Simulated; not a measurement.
# H₇PSSn: search for a transition state, part 3 of 3

Gaussian basis; PBE0-D4. Earlier steps stand in the parts before.

## (8) Relaxing after a step of 0.30 Å the other way along the mode

downb/in.yaml

```yaml
crystal:
  periodic: [false, false, false]
  atoms:
    - {symbol: Sn, position_ang: [-1.360779, -0.190951, 0.426556]}
    - {symbol: S, position_ang: [0.761467, -1.245849, 1.332150]}
    - {symbol: H, position_ang: [-1.966277, -1.059517, -0.952367]}
    - {symbol: H, position_ang: [-2.208678, -0.629019, 1.833106]}
    - {symbol: H, position_ang: [-1.460776, 1.559471, 0.305942]}
    - {symbol: H, position_ang: [0.953325, -0.225142, -0.263903]}
    - {symbol: P, position_ang: [0.759396, 0.642633, -1.582057]}
    - {symbol: H, position_ang: [1.121754, -0.067845, 1.959130]}
    - {symbol: H, position_ang: [1.734406, 1.500685, -0.974286]}
    - {symbol: H, position_ang: [1.666361, -0.284465, -2.084373]}
basis:
  gaussian: {orbitals: def2-TZVP}
hamiltonian: {xc: pbe0, dispersion: d4}
relax: {f_tol: 0.005, max_steps: 200}
```

The run is started by

```sh
dft run in.yaml --threads 3 --pin off --events-out ev --progress --plain --max-ram 6092MiB
```

Output:

```text
Functional definition: PBE0
  name "PBE0"
  cite "Adamo & Barone, J. Chem. Phys. 110, 6158 (1999) doi:10.1063/1.478522"
  cite "Perdew, Burke & Ernzerhof, Phys. Rev. Lett. 77, 3865 (1996) doi:10.1103/PhysRevLett.77.3865"
  parent pbe
  parameter a = 0.25
  parameter kappa = 0.804
  parameter beta = 0.06672455060314922
  exchange = (1 - a)*pbe_x(kappa = kappa, mu = beta*pi^2/3) + a*exact_x
  correlation = pbe_c(beta = beta)
1322 factors; their error is unknown
mean field evaluation 1: about -26060.2614 eV, gradient 2.0e1 eV
mean field evaluation 2: about -26060.6257 eV, gradient 1.8e1 eV
mean field evaluation 4: about -26061.3190 eV, gradient 1.4e0 eV
mean field evaluation 8: about -26061.4272 eV, gradient 2.1e-1 eV
mean field evaluation 16: about -26061.4273 eV, gradient 2.0e-5 eV
mean field -26061.42725531 eV, -957.7397865629 hartree, gradient 2.0e-5 eV, S^2 0.000000; 0 other end points of the search recorded, 0 dependent functions left out
the calculation of the forces begins
reference -26061.42729345 eV, -957.7397879644 hartree; 30, 30 occupied and 136, 136 virtual orbitals, 1322 factors
relax step   1: F+E_penalty+E_count = -26061.65033593 eV  Δ(F+E_penalty+E_count) = +0.000e0 eV  max|allowed force component| = 1.576e0 eV/Å  Δτ_max = 0.0000 Å  (27 SCF iters, accepted)
these checks for a lower state are left out or cut short: starts, cluster_reference, orbital_swaps, neighbouring_geometries, increment
1322 factors; their error is unknown
mean field -26062.06165257 eV, -957.7631002322 hartree, gradient 1.6e-5 eV, S^2 0.000000; 0 other end points of the search recorded, 0 dependent functions left out
the calculation of the forces begins
reference -26062.06169135 eV, -957.7631016572 hartree; 30, 30 occupied and 136, 136 virtual orbitals, 1322 factors
relax step   2: F+E_penalty+E_count = -26062.27879890 eV  Δ(F+E_penalty+E_count) = -6.285e-1 eV  max|allowed force component| = 1.425e0 eV/Å  Δτ_max = 0.1951 Å  (33 SCF iters, accepted)
these checks for a lower state are left out or cut short: starts, cluster_reference, orbital_swaps, neighbouring_geometries, increment
1322 factors; their error is unknown
mean field evaluation 32: about -26062.3246 eV, gradient 1.8e-5 eV
mean field -26062.32463302 eV, -957.7727645855 hartree, gradient 1.8e-5 eV, S^2 0.000000; 0 other end points of the search recorded, 0 dependent functions left out
the calculation of the forces begins
reference -26062.32467206 eV, -957.7727660201 hartree; 30, 30 occupied and 136, 136 virtual orbitals, 1322 factors
relax step   3: F+E_penalty+E_count = -26062.53741179 eV  Δ(F+E_penalty+E_count) = -2.586e-1 eV  max|allowed force component| = 2.019e0 eV/Å  Δτ_max = 0.1946 Å  (27 SCF iters, accepted)
[... from here on, the SCF cycles and remarks between the steps are left out ...]
relax step   4: F+E_penalty+E_count = -26062.80663236 eV  Δ(F+E_penalty+E_count) = -2.692e-1 eV  max|allowed force component| = 3.770e-1 eV/Å  Δτ_max = 0.1946 Å  (29 SCF iters, accepted)
relax step   5: F+E_penalty+E_count = -26062.87728602 eV  Δ(F+E_penalty+E_count) = -7.065e-2 eV  max|allowed force component| = 2.536e-1 eV/Å  Δτ_max = 0.2000 Å  (28 SCF iters, accepted)
relax step   6: F+E_penalty+E_count = -26062.90044445 eV  Δ(F+E_penalty+E_count) = -2.316e-2 eV  max|allowed force component| = 1.405e-1 eV/Å  Δτ_max = 0.1070 Å  (28 SCF iters, accepted)
relax step   7: F+E_penalty+E_count = -26062.91208714 eV  Δ(F+E_penalty+E_count) = -1.164e-2 eV  max|allowed force component| = 1.301e-1 eV/Å  Δτ_max = 0.2000 Å  (28 SCF iters, accepted)
relax step   8: F+E_penalty+E_count = -26062.91872705 eV  Δ(F+E_penalty+E_count) = -6.640e-3 eV  max|allowed force component| = 3.428e-2 eV/Å  Δτ_max = 0.2000 Å  (28 SCF iters, accepted)
relax step   9: F+E_penalty+E_count = -26062.91854907 eV  Δ(F+E_penalty+E_count) = +1.780e-4 eV  max|allowed force component| = 3.133e-1 eV/Å  Δτ_max = 0.1952 Å  (27 SCF iters, rejected (line search))
relax step  10: F+E_penalty+E_count = -26062.92116311 eV  Δ(F+E_penalty+E_count) = -2.436e-3 eV  max|allowed force component| = 1.879e-2 eV/Å  Δτ_max = 0.0976 Å  (28 SCF iters, accepted)
relax step  11: F+E_penalty+E_count = -26062.92255728 eV  Δ(F+E_penalty+E_count) = -1.394e-3 eV  max|allowed force component| = 1.463e-1 eV/Å  Δτ_max = 0.0975 Å  (28 SCF iters, accepted)
relax step  12: F+E_penalty+E_count = -26062.91901475 eV  Δ(F+E_penalty+E_count) = +3.543e-3 eV  max|allowed force component| = 2.936e-1 eV/Å  Δτ_max = 0.1216 Å  (28 SCF iters, rejected (line search))
relax step  13: F+E_penalty+E_count = -26062.92407019 eV  Δ(F+E_penalty+E_count) = -1.513e-3 eV  max|allowed force component| = 6.701e-2 eV/Å  Δτ_max = 0.0608 Å  (28 SCF iters, accepted)
relax step  14: F+E_penalty+E_count = -26062.92513577 eV  Δ(F+E_penalty+E_count) = -1.066e-3 eV  max|allowed force component| = 9.184e-2 eV/Å  Δτ_max = 0.0732 Å  (28 SCF iters, accepted)
relax step  15: F+E_penalty+E_count = -26062.92449806 eV  Δ(F+E_penalty+E_count) = +6.377e-4 eV  max|allowed force component| = 2.560e-1 eV/Å  Δτ_max = 0.1098 Å  (27 SCF iters, rejected (line search))
relax step  16: F+E_penalty+E_count = -26062.92402954 eV  Δ(F+E_penalty+E_count) = +1.106e-3 eV  max|allowed force component| = 9.482e-2 eV/Å  Δτ_max = 0.0549 Å  (29 SCF iters, rejected (line search))
relax step  17: F+E_penalty+E_count = -26062.92626699 eV  Δ(F+E_penalty+E_count) = -1.131e-3 eV  max|allowed force component| = 2.160e-2 eV/Å  Δτ_max = 0.0265 Å  (28 SCF iters, accepted)
relax step  18: F+E_penalty+E_count = -26062.92728833 eV  Δ(F+E_penalty+E_count) = -1.021e-3 eV  max|allowed force component| = 3.092e-2 eV/Å  Δτ_max = 0.0549 Å  (29 SCF iters, accepted)
relax step  19: F+E_penalty+E_count = -26062.92794475 eV  Δ(F+E_penalty+E_count) = -6.564e-4 eV  max|allowed force component| = 8.511e-2 eV/Å  Δτ_max = 0.0823 Å  (27 SCF iters, accepted)
relax step  20: F+E_penalty+E_count = -26062.92764536 eV  Δ(F+E_penalty+E_count) = +2.994e-4 eV  max|allowed force component| = 2.272e-1 eV/Å  Δτ_max = 0.1017 Å  (28 SCF iters, rejected (line search))
relax step  21: F+E_penalty+E_count = -26062.92934256 eV  Δ(F+E_penalty+E_count) = -1.398e-3 eV  max|allowed force component| = 6.480e-2 eV/Å  Δτ_max = 0.0508 Å  (29 SCF iters, accepted)
relax step  22: F+E_penalty+E_count = -26062.93072766 eV  Δ(F+E_penalty+E_count) = -1.385e-3 eV  max|allowed force component| = 6.878e-2 eV/Å  Δτ_max = 0.0622 Å  (29 SCF iters, accepted)
relax step  23: F+E_penalty+E_count = -26062.93212370 eV  Δ(F+E_penalty+E_count) = -1.396e-3 eV  max|allowed force component| = 1.698e-1 eV/Å  Δτ_max = 0.0926 Å  (29 SCF iters, accepted)
relax step  24: F+E_penalty+E_count = -26062.93331353 eV  Δ(F+E_penalty+E_count) = -1.190e-3 eV  max|allowed force component| = 2.413e-1 eV/Å  Δτ_max = 0.0733 Å  (28 SCF iters, accepted)
relax step  25: F+E_penalty+E_count = -26062.93536699 eV  Δ(F+E_penalty+E_count) = -2.053e-3 eV  max|allowed force component| = 2.796e-1 eV/Å  Δτ_max = 0.0850 Å  (28 SCF iters, accepted)
relax step  26: F+E_penalty+E_count = -26062.93674532 eV  Δ(F+E_penalty+E_count) = -1.378e-3 eV  max|allowed force component| = 3.925e-1 eV/Å  Δτ_max = 0.1341 Å  (27 SCF iters, accepted)
relax step  27: F+E_penalty+E_count = -26062.94990554 eV  Δ(F+E_penalty+E_count) = -1.316e-2 eV  max|allowed force component| = 2.303e-1 eV/Å  Δτ_max = 0.2000 Å  (27 SCF iters, accepted)
relax step  28: F+E_penalty+E_count = -26062.95435321 eV  Δ(F+E_penalty+E_count) = -4.448e-3 eV  max|allowed force component| = 1.255e-1 eV/Å  Δτ_max = 0.0524 Å  (28 SCF iters, accepted)
relax step  29: F+E_penalty+E_count = -26062.95250025 eV  Δ(F+E_penalty+E_count) = +1.853e-3 eV  max|allowed force component| = 4.368e-1 eV/Å  Δτ_max = 0.1954 Å  (29 SCF iters, rejected (line search))
relax step  30: F+E_penalty+E_count = -26062.95885629 eV  Δ(F+E_penalty+E_count) = -4.503e-3 eV  max|allowed force component| = 1.697e-1 eV/Å  Δτ_max = 0.0959 Å  (28 SCF iters, accepted)
relax step  31: F+E_penalty+E_count = -26062.95479659 eV  Δ(F+E_penalty+E_count) = +4.060e-3 eV  max|allowed force component| = 4.636e-1 eV/Å  Δτ_max = 0.0975 Å  (29 SCF iters, rejected (line search))
relax step  32: F+E_penalty+E_count = -26062.96226379 eV  Δ(F+E_penalty+E_count) = -3.408e-3 eV  max|allowed force component| = 6.117e-2 eV/Å  Δτ_max = 0.0474 Å  (28 SCF iters, accepted)
relax step  33: F+E_penalty+E_count = -26062.96426179 eV  Δ(F+E_penalty+E_count) = -1.998e-3 eV  max|allowed force component| = 3.774e-2 eV/Å  Δτ_max = 0.0500 Å  (29 SCF iters, accepted)
relax step  34: F+E_penalty+E_count = -26062.96605048 eV  Δ(F+E_penalty+E_count) = -1.789e-3 eV  max|allowed force component| = 4.377e-2 eV/Å  Δτ_max = 0.0731 Å  (28 SCF iters, accepted)
relax step  35: F+E_penalty+E_count = -26062.96571296 eV  Δ(F+E_penalty+E_count) = +3.375e-4 eV  max|allowed force component| = 1.085e-1 eV/Å  Δτ_max = 0.1078 Å  (28 SCF iters, rejected (line search))
relax step  36: F+E_penalty+E_count = -26062.96704694 eV  Δ(F+E_penalty+E_count) = -9.965e-4 eV  max|allowed force component| = 4.159e-2 eV/Å  Δτ_max = 0.0526 Å  (29 SCF iters, accepted)
relax step  37: F+E_penalty+E_count = -26062.96710251 eV  Δ(F+E_penalty+E_count) = -5.557e-5 eV  max|allowed force component| = 5.509e-2 eV/Å  Δτ_max = 0.0549 Å  (29 SCF iters, accepted)
relax step  38: F+E_penalty+E_count = -26062.96781435 eV  Δ(F+E_penalty+E_count) = -7.118e-4 eV  max|allowed force component| = 4.895e-2 eV/Å  Δτ_max = 0.0137 Å  (29 SCF iters, accepted)
relax step  39: F+E_penalty+E_count = -26062.96823521 eV  Δ(F+E_penalty+E_count) = -4.209e-4 eV  max|allowed force component| = 4.673e-2 eV/Å  Δτ_max = 0.0285 Å  (28 SCF iters, accepted)
relax step  40: F+E_penalty+E_count = -26062.96855002 eV  Δ(F+E_penalty+E_count) = -3.148e-4 eV  max|allowed force component| = 2.607e-2 eV/Å  Δτ_max = 0.0349 Å  (28 SCF iters, accepted)
relax step  41: F+E_penalty+E_count = -26062.96756439 eV  Δ(F+E_penalty+E_count) = +9.856e-4 eV  max|allowed force component| = 1.439e-1 eV/Å  Δτ_max = 0.1203 Å  (28 SCF iters, rejected (line search))
relax step  42: F+E_penalty+E_count = -26062.96405636 eV  Δ(F+E_penalty+E_count) = +4.494e-3 eV  max|allowed force component| = 2.161e-1 eV/Å  Δτ_max = 0.0362 Å  (28 SCF iters, rejected (line search))
relax step  43: F+E_penalty+E_count = -26062.96867993 eV  Δ(F+E_penalty+E_count) = -1.299e-4 eV  max|allowed force component| = 1.440e-2 eV/Å  Δτ_max = 0.0181 Å  (29 SCF iters, accepted)
relax step  44: F+E_penalty+E_count = -26062.96875022 eV  Δ(F+E_penalty+E_count) = -7.029e-5 eV  max|allowed force component| = 1.064e-1 eV/Å  Δτ_max = 0.0975 Å  (27 SCF iters, accepted)
relax step  45: F+E_penalty+E_count = -26062.96921133 eV  Δ(F+E_penalty+E_count) = -4.611e-4 eV  max|allowed force component| = 3.521e-2 eV/Å  Δτ_max = 0.0149 Å  (30 SCF iters, accepted)
relax step  46: F+E_penalty+E_count = -26062.96934709 eV  Δ(F+E_penalty+E_count) = -1.358e-4 eV  max|allowed force component| = 3.532e-2 eV/Å  Δτ_max = 0.0281 Å  (30 SCF iters, accepted)
relax step  47: F+E_penalty+E_count = -26062.96955614 eV  Δ(F+E_penalty+E_count) = -2.091e-4 eV  max|allowed force component| = 7.747e-2 eV/Å  Δτ_max = 0.0721 Å  (29 SCF iters, accepted)
relax step  48: F+E_penalty+E_count = -26062.96960855 eV  Δ(F+E_penalty+E_count) = -5.241e-5 eV  max|allowed force component| = 4.823e-2 eV/Å  Δτ_max = 0.0158 Å  (30 SCF iters, accepted)
relax step  49: F+E_penalty+E_count = -26062.97000206 eV  Δ(F+E_penalty+E_count) = -3.935e-4 eV  max|allowed force component| = 4.680e-3 eV/Å  Δτ_max = 0.0211 Å  (28 SCF iters, accepted)
relax step  50: F+E_penalty+E_count = -26062.97011876 eV  Δ(F+E_penalty+E_count) = -1.167e-4 eV  max|allowed force component| = 3.234e-2 eV/Å  Δτ_max = 0.0375 Å  (28 SCF iters, accepted)
relax step  51: F+E_penalty+E_count = -26062.97020857 eV  Δ(F+E_penalty+E_count) = -8.981e-5 eV  max|allowed force component| = 3.626e-2 eV/Å  Δτ_max = 0.0301 Å  (28 SCF iters, accepted)
relax step  52: F+E_penalty+E_count = -26062.97030617 eV  Δ(F+E_penalty+E_count) = -9.761e-5 eV  max|allowed force component| = 3.819e-2 eV/Å  Δτ_max = 0.0350 Å  (29 SCF iters, accepted)
relax step  53: F+E_penalty+E_count = -26062.97038677 eV  Δ(F+E_penalty+E_count) = -8.059e-5 eV  max|allowed force component| = 3.201e-2 eV/Å  Δτ_max = 0.0245 Å  (28 SCF iters, accepted)
relax step  54: F+E_penalty+E_count = -26062.97046217 eV  Δ(F+E_penalty+E_count) = -7.540e-5 eV  max|allowed force component| = 1.666e-2 eV/Å  Δτ_max = 0.0239 Å  (30 SCF iters, accepted)
relax step  55: F+E_penalty+E_count = -26062.97044557 eV  Δ(F+E_penalty+E_count) = +1.660e-5 eV  max|allowed force component| = 2.397e-2 eV/Å  Δτ_max = 0.0364 Å  (29 SCF iters, rejected (line search))
relax step  56: F+E_penalty+E_count = -26062.97047784 eV  Δ(F+E_penalty+E_count) = -1.567e-5 eV  max|allowed force component| = 9.278e-3 eV/Å  Δτ_max = 0.0179 Å  (28 SCF iters, accepted)
relax step  57: F+E_penalty+E_count = -26062.97051650 eV  Δ(F+E_penalty+E_count) = -3.866e-5 eV  max|allowed force component| = 9.157e-3 eV/Å  Δτ_max = 0.0150 Å  (29 SCF iters, accepted)
these checks for a lower state are left out or cut short: starts, cluster_reference, orbital_swaps, neighbouring_geometries, increment
1322 factors; their error is unknown
mean field evaluation 416: about -26062.7768 eV, gradient 1.5e-5 eV
mean field -26062.77683291 eV, -957.7893826250 hartree, gradient 1.5e-5 eV, S^2 0.000000; 0 other end points of the search recorded, 0 dependent functions left out
the calculation of the forces begins
reference -26062.77687387 eV, -957.7893841301 hartree; 30, 30 occupied and 136, 136 virtual orbitals, 1322 factors
relax step  58: F+E_penalty+E_count = -26062.97052265 eV  Δ(F+E_penalty+E_count) = -6.152e-6 eV  max|allowed force component| = 2.929e-3 eV/Å  Δτ_max = 0.0050 Å  (22 SCF iters, accepted)
1322 factors; their error is unknown
mean field -26062.77683291 eV, -957.7893826250 hartree, gradient 1.6e-5 eV, S^2 0.000000; 1 other end points of the search recorded, 0 dependent functions left out
the calculation of the forces begins
reference -26062.77687387 eV, -957.7893841301 hartree; 30, 30 occupied and 136, 136 virtual orbitals, 1322 factors
Total energy: -26062.97056361 eV, -957.7965020966 hartree
Atom 0 at    -1.650604    -0.287500     0.795887 Å, force     0.000812    -0.001212     0.000039 eV/Å
Atom 1 at     0.516010    -0.971334     1.603948 Å, force     0.001038     0.001262     0.001462 eV/Å
Atom 2 at    -2.012472    -1.341107    -0.485676 Å, force    -0.000694     0.001077    -0.000328 eV/Å
Atom 3 at    -2.761829    -0.467075     2.081675 Å, force    -0.000404     0.000441    -0.001135 eV/Å
Atom 4 at    -1.595347     1.342055     0.299947 Å, force    -0.001025    -0.000438     0.000549 eV/Å
Atom 5 at     2.264341    -0.592672    -1.476756 Å, force    -0.002685     0.002077    -0.000534 eV/Å
Atom 6 at     1.209130     0.330686    -1.683007 Å, force     0.002929    -0.000510     0.002834 eV/Å
Atom 7 at     0.469252    -0.171466     2.682091 Å, force     0.000482    -0.000700    -0.000354 eV/Å
Atom 8 at     1.821062     1.347341    -0.907992 Å, force    -0.001010    -0.002193    -0.001633 eV/Å
Atom 9 at     1.740656     0.811073    -2.910218 Å, force     0.000559     0.000196    -0.000900 eV/Å
Dipole moment:    -0.108623     0.210243    -0.017815 e Å
```

It took 3.8 min on 3 threads of Intel Xeon at 2.30GHz, shared host.

Step by step: (not every step is listed)

```csv
step,energy from step 1 (eV),largest force component (eV/Å)
1,0.0000,1.5760
2,-0.6285,1.4249
3,-0.8871,2.0191
4,-1.1563,0.3770
5,-1.2270,0.2536
6,-1.2501,0.1405
7,-1.2618,0.1301
8,-1.2684,0.0343
9,-1.2682,0.3133
13,-1.2737,0.0670
17,-1.2759,0.0216
21,-1.2790,0.0648
25,-1.2850,0.2796
29,-1.3022,0.4368
33,-1.3139,0.0377
37,-1.3168,0.0551
41,-1.3172,0.1439
45,-1.3189,0.0352
49,-1.3197,0.0047
53,-1.3201,0.0320
54,-1.3201,0.0167
55,-1.3201,0.0240
56,-1.3201,0.0093
57,-1.3202,0.0092
58,-1.3202,0.0029
```

Close pairs (by a distance rule), those that changed most:

```csv
bond,before (Å),after (Å),change (Å)
H6–P7,1.590,1.417,-0.173
Sn1–S2,2.537,2.411,-0.126
Sn1–H5,1.757,1.704,-0.053
Sn1–H3,1.739,1.698,-0.040
S2–H8,1.382,1.343,-0.039
P7–H10,1.391,1.421,+0.030
P7–H9,1.434,1.417,-0.017
Sn1–H4,1.700,1.709,+0.009
```

## (9) What the saddle joins

```csv
pair,start side (Å),saddle (Å),end side (Å)
Sn1–P7,3.835,2.862,2.504
S2–H6,3.562,1.540,1.342
Sn1–S2,2.411,2.705,3.879
H6–P7,1.417,1.930,4.489
```

## (10) Results

What follows sums up all 3 parts.

```
                       quantity                                                     value
                 imaginary mode                                                 969i cm⁻¹
    barrier from the start side                                                  1.977 eV
      barrier from the end side                                                  1.748 eV
             energy of the step                                                 +0.229 eV
              pairs that change  Sn1–P7 formed, S2–H6 formed, Sn1–S2 broken, H6–P7 broken
zero-point energy at the saddle                                                  1.395 eV
```

In words: The point has a single imaginary mode (969i cm⁻¹), as a transition state must. It joins the planned start and end. At PBE0-D4/def2-TZVP the electronic barrier is 1.977 eV, about 77 kT at 298 K, and the step runs 0.229 eV uphill. A step off the saddle overshot and began above it in energy, so the link to its end is likely but not proven. Lower complexes than these ends may exist.
